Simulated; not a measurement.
# YS: stress in a strained cell

Aim: deform YS (z strained by +2 % at fixed volume) and compute stress, forces and field gradients with LAPW, PAW and all-electron datasets made for the crystal.

Computed with an electronic-structure code (DFT PBE, scalar-relativistic, unless a step's input says otherwise).

## 1. The starting structure

It takes space group Fm-3m (No. 225, cubic). The conventional cell has a = 5.487 Å, b = 5.487 Å, c = 5.487 Å, α = 90.00°, β = 90.00°, γ = 90.00°. Around Y (site symmetry m-3m) lie 6 S at 2.74 Å. S (site symmetry m-3m) has 6 Y at 2.74 Å as nearest neighbours.

As a file:

```
CELL_PARAMETERS angstrom
0.00000 2.74365 2.74365
2.74365 0.00000 2.74365
2.74365 2.74365 0.00000
ATOMIC_POSITIONS crystal
Y 0.50000 0.50000 0.50000
S 0.00000 0.00000 0.00000
```

Atoms are numbered in the order of the input: Y1, S2.

## 2. After the deformation

Space group Fm-3m before, I4/mmm after.

## 3. Full-potential LAPW

File input.yaml:

```yaml
crystal:
  lattice:
    - [0.0, 2.7166183064, 2.798523]
    - [2.7166183064, 0.0, 2.798523]
    - [2.7166183064, 2.7166183064, 0.0]
  atoms:
    - { symbol: "Y", position: [0.5, 0.5, 0.5] }
    - { symbol: S, position: [0.0, 0.0, 0.0] }
kpoints:
  mp_grid: { grid: [8, 8, 8] }
scf:
  occupations: { method: fermi_dirac, width: 0.01 }
hamiltonian:
  xc: pbe
  pseudopotentials: { kind: all_electron, lapw: { basis_error: 0.00025 } }
output:
  forces: true
  stress: true
  eigenvalues: true
```

Run with:

```
> dft run input.yaml --threads 1 --pin off --max-ram 2048MiB --backend cpu --events-out ev --progress --plain --runs-dir out
```

The log of the run (excerpt; [...] marks lines left out):

```text
LAPW: plane waves up to 7.714 Å⁻¹, error target 2.5e-4 eV per atom; small_component_spin mean_spin; S in spheres of 1.244 Å, 14 of its electrons in bands, Dirac shells []; Y in spheres of 1.473 Å, 29 of its electrons in bands, Dirac shells []
[...]
Pseudopotentials: kind: all_electron
Pseudopotential: Y, LAPW, valence charge 29, Koelling and Harmon's equation, gaussian nucleus
Pseudopotential: S, LAPW, valence charge 14, Koelling and Harmon's equation, gaussian nucleus
Functional definition: PBE
[...]
Crystal: 2 atoms, lattice volume = 41.306 Å³
Basis set: ecut = 226.69601677681862 eV, 331 PW (Γ), exchange–correlation at level 2
Bands: 26, of which v1, the nominal top of the filled ones, is band 22 counted from 1 (21 counted from 0)
Symmetry: 16 space group operations
Space group: I4/mmm (ITA 139), of the structure as read, at distance tolerance 3.5e-5 Å
k-points: 59 of 512
[...]
SCF iter   1: F=—  HF=-102986.220218 eV  |F-HF|=—  |Δ(HF+E_count)|=         —  Δρ=2.82e-2  dr2=6.38e-1  ethr=1.48e-3  ⟨swp⟩=2.0  Hψ=9712  notcnv=0
[...]
the basis was enlarged: its passes take 730.2 KiB over the memory plan, 1 of 1 planned eigensolver slots
[...]
SCF iter   6: F=-102986.019185 eV  HF=-102986.019185 eV  |F-HF|=1.56e-7  |Δ(HF+E_count)|=   4.22e-6  Δρ=1.47e-5  dr2=4.72e-8  ethr=5.44e-9  ⟨swp⟩=3.0  Hψ=4854  notcnv=0
[...]
SCF converged after 6 iterations
Free energy (F): -102986.019185 eV
[...]
E sigma→0 (E₀):  -102986.018874 eV
Entropy (-TS):   -0.000622 eV (-0.311 meV/atom)
Fermi energy:    14.046724 eV
[...]
--- Forces (eV/Å), atoms counted from 1 ---
  atom   1  Y     -0.00000000     0.00000000     0.00000000
  atom   2  S      0.00000000     0.00000000     0.00000000
[...]
--- Stress (GPa, compression-positive) ---
        4.780529       0.000000      -0.000000
        0.000000       4.780529      -0.000000
       -0.000000      -0.000000      -1.796506
  P = ⅓ Tr σ = 2.5882 GPa (25.882 kbar)
--- Band table (eV; the first three rows and the last of 59) ---
[...]
```

Run time: 8.1 s. Hardware: 1 thread, shared host.

This run gives: pressure 2.59 GPa; no gap.

## 4. PAW on the default files

Changes to input.yaml since step 3:

```diff
@@ -14,3 +14,3 @@
   xc: pbe
-  pseudopotentials: { kind: all_electron, lapw: { basis_error: 0.00025 } }
+  pseudopotentials: { kind: paw }
 output:
@@ -19 +19,6 @@
   eigenvalues: true
+  efg: { contact_densities: true }
+  write_density: true
+  write_potential: true
+  elf: true
+  volumetric_format: npy
```

Run with:

```
> dft run input.yaml --threads 1 --pin off --max-ram 2048MiB --backend cpu --events-out ev --progress --plain --runs-dir out
```

The log of the run (excerpt; [...] marks lines left out):

```text
Y: output.efg is read without spin–orbit coupling, which moves field gradients at and beside such atoms by some per cent and up to a factor of two; PAW files take it under magnetization.noncollinear and magnetization.spin_orbit
[...]
Pseudopotentials: kind: paw
Pseudopotential: Y, paw, valence charge 11, recommended cutoff 420 eV (normal)
Pseudopotential: S, paw, valence charge 6, recommended cutoff 420 eV (normal)
Functional definition: PBE
[...]
Crystal: 2 atoms, lattice volume = 41.306 Å³
Basis set: ecut = 420 eV, 805 PW (Γ), exchange–correlation on 54×54×54 points (8 copies of the dense FFT grid, shifted against one another)
Bands: 13, of which v1, the nominal top of the filled ones, is band 9 counted from 1 (8 counted from 0)
Symmetry: 16 space group operations
Space group: I4/mmm (ITA 139), of the structure as read, at distance tolerance 3.5e-5 Å
k-points: 59 of 512
[...]
Fermi energy:    12.475492 eV
[...]
--- Forces (eV/Å), atoms counted from 1 ---
  atom   1  Y      0.00000000    -0.00000000    -0.00000000
  atom   2  S      0.00000000     0.00000000    -0.00000000
[...]
--- Stress (GPa, compression-positive) ---
        4.773865       0.000000      -0.000000
        0.000000       4.773865      -0.000000
       -0.000000      -0.000000      -1.800163
  P = ⅓ Tr σ = 2.5825 GPa (25.825 kbar)
--- PAW observables at the nuclei: V_zz in 10²¹ V/m², potentials from the cell's mean, atoms counted from 1 ---
  atom   1  Y  V_zz =    +3.297239   η = 0.0000   by run symmetry: allowed
            electrostatic potential = -5716.868168 V   contact ρ = 443883.756159 e/Å³
  atom   2  S  V_zz =    +1.207846   η = 0.0000   by run symmetry: allowed
            electrostatic potential = -1637.452410 V   contact ρ = 19763.786457 e/Å³
--- Band table (eV; the first three rows and the last of 59) ---
  k-point 0: bands = ["-30.9022", "-10.8494", "-10.8402", "-10.8402", "-2.6731", "8.9683", "9.0536", "9.0536", "12.1080", "12.3872", "12.3872", "12.9352", "13.1969"]
[...]
```

It took 2.9 s on 1 thread, shared host.

Read from it: pressure 2.58 GPa; no gap; Vzz Y1 3.30 (η = 0.00), S2 1.21 (η = 0.00) (10²¹ V/m²).

The fields are shown in the conventional cell of this run's space group, carried over from its grid by interpolation.

Density in a lattice plane of the grid's cell (edges 3.84 and 5.60 Å, at 0.000 of the third edge), which holds Y and S.

Ten even steps from '0' (-0.04 e/Å³) to '9' (3.54 e/Å³):
```
1232100000001232
3322100000001223
2211000000000112
1100000000000001
0000000000000000
1100000000000001
3211000000000112
8742000000000247
9984100000001489
8995100000001599
9984100000001489
8742000000000247
3211000000000112
1100000000000001
0000000000000000
1100000000000001
2211000000000112
3322100000001223
1232100000001232
0122110000011221
```
Columns run along the first of these edges and rows up along the second, over one cell in 16 and 20 even steps from the bottom left corner. Atoms in the plane (fractional): Y at (0.00, 0.50), S at (0.00, 0.00).

ELF in the same plane.

Ten even steps from ' ' (0.02) to '@' (0.84):
```
..--%%@@@@%%++::..::++%%@@@@%%--
%%%%@@@@@@##==::..::==##@@@@@@%%
@@@@@@@@##++--......--++##@@@@@@
######**++--::......::--++**####
::::::......................::::
::::..      ..........      ..::
%%##**--..    ......    ..--**##
@@@@@@##--    ......    --##@@@@
##%%@@@@++..  ......  ..++@@@@%%
--**@@@@**..  ......  ..**@@@@**
##%%@@@@++..  ......  ..++@@@@%%
@@@@@@##--    ......    --##@@@@
%%##**--..    ......    ..--**##
::::..      ..........      ..::
::::::......................::::
######**++--::......::--++**####
@@@@@@@@##++--......--++##@@@@@@
%%%%@@@@@@##==::..::==##@@@@@@%%
..--%%@@@@%%++::..::++%%@@@@%%--
  ..**@@@@%%++::..::++%%@@@@**..
```
Columns run along the first of these edges and rows up along the second, over one cell in 16 and 20 even steps from the bottom left corner. Atoms in the plane (fractional): Y at (0.00, 0.50), S at (0.00, 0.00).

Both are smooth fields of the valence electrons: close to the nuclei they are not physical.

The highest ELF values outside the cores: 0.85 in the shell around S, 0.8 Å from S.

## 5. Datasets made for this crystal

Changes to input.yaml since step 4:

```diff
@@ -14,3 +14,3 @@
   xc: pbe
-  pseudopotentials: { kind: paw }
+  pseudopotentials: { kind: all_electron, datasets: crystal }
 output:
@@ -20,5 +20 @@
   efg: { contact_densities: true }
-  write_density: true
-  write_potential: true
-  elf: true
-  volumetric_format: npy
```

Run with:

```
> dft run input.yaml --threads 1 --pin off --max-ram 2048MiB --backend cpu --events-out ev --progress --plain --runs-dir out
```

The log of the run (excerpt; [...] marks lines left out):

```text
[...]
band count auto-derived: 15 (N_el = 17.0; filled up to band 9; 13 by the electrons, moments and atoms)
Y: output.efg is read without spin–orbit coupling, which moves field gradients at and beside such atoms by some per cent and up to a factor of two; PAW files take it under magnetization.noncollinear and magnetization.spin_orbit
[...]
Pseudopotentials: kind: all_electron
Pseudopotential: Y, paw, valence charge 11, recommended cutoff 240 eV (normal), Koelling and Harmon's equation, gaussian nucleus
Pseudopotential: S, paw, valence charge 6, recommended cutoff 240 eV (normal), Koelling and Harmon's equation, gaussian nucleus
Functional definition: PBE
[...]
Crystal: 2 atoms, lattice volume = 41.306 Å³
Basis set: ecut = 240 eV, 339 PW (Γ), exchange–correlation on 40×40×40 points (8 copies of the dense FFT grid, shifted against one another)
[...]
--- Forces (eV/Å), atoms counted from 1 ---
  atom   1  Y      0.00000000    -0.00000000    -0.00000000
  atom   2  S      0.00000000     0.00000000     0.00000000
[...]
--- Stress (GPa, compression-positive) ---
        4.782236       0.000000      -0.000000
        0.000000       4.782236      -0.000000
       -0.000000      -0.000000      -1.795050
  P = ⅓ Tr σ = 2.5898 GPa (25.898 kbar)
--- PAW observables at the nuclei: V_zz in 10²¹ V/m², potentials from the cell's mean, atoms counted from 1 ---
  atom   1  Y  V_zz =    +3.236689   η = 0.0000   by run symmetry: allowed
            electrostatic potential = -5716.833398 V   contact ρ = 443952.697499 e/Å³
  atom   2  S  V_zz =    +1.207338   η = 0.0000   by run symmetry: allowed
            electrostatic potential = -1637.290023 V   contact ρ = 19781.878599 e/Å³
--- Band table (eV; the first three rows and the last of 59) ---
  k-point 0: bands = ["-29.3319", "-9.2783", "-9.2695", "-9.2695", "-1.1018", "10.5392", "10.6243", "10.6243", "13.6793", "13.9587", "13.9587", "14.5066", "14.7683"]
[...]
```

Wall time 5.4 s (1 thread, shared host).

In short: pressure 2.59 GPa; no gap; Vzz Y1 3.24 (η = 0.00), S2 1.21 (η = 0.00) (10²¹ V/m²).

## 6. Stress and forces compared

Stress (GPa, compression positive):

```csv
method,xx,yy,zz,yz,xz,xy
LAPW,4.78,4.78,-1.80,0.00,0.00,0.00
PAW,4.77,4.77,-1.80,0.00,0.00,0.00
crystal datasets,4.78,4.78,-1.80,0.00,0.00,0.00
```

| method | pressure (GPa) | Vzz Y1 (10²¹ V/m²) | Vzz S2 (10²¹ V/m²) | SCF cycles, all passes | time |
| --- | --- | --- | --- | --- | --- |
| LAPW | 2.59 | – | – | 6 | 8.1 s |
| PAW | 2.58 | 3.30 | 1.21 | 7 | 2.9 s |
| crystal datasets | 2.59 | 3.24 | 1.21 | 8 | 5.4 s |

## 7. Outcome

| quantity | value |
| --- | --- |
| pressure | LAPW 2.59, PAW 2.58, crystal datasets 2.59 GPa |
| largest shear or deviatoric stress (LAPW) | 4.38 GPa |

In words: The largest part of the stress beyond the pressure is 4.38 GPa in size, in the zz component; the atoms are carried along and not relaxed. No run of the undeformed cell stands beside it, so the pressure holds what the given cell had before the change. PAW: stress within 0.01 GPa of LAPW. Crystal datasets: stress within 0.01 GPa of LAPW. YS has an odd count of electrons, so a run without spin can force a false metal and spoil its energy.
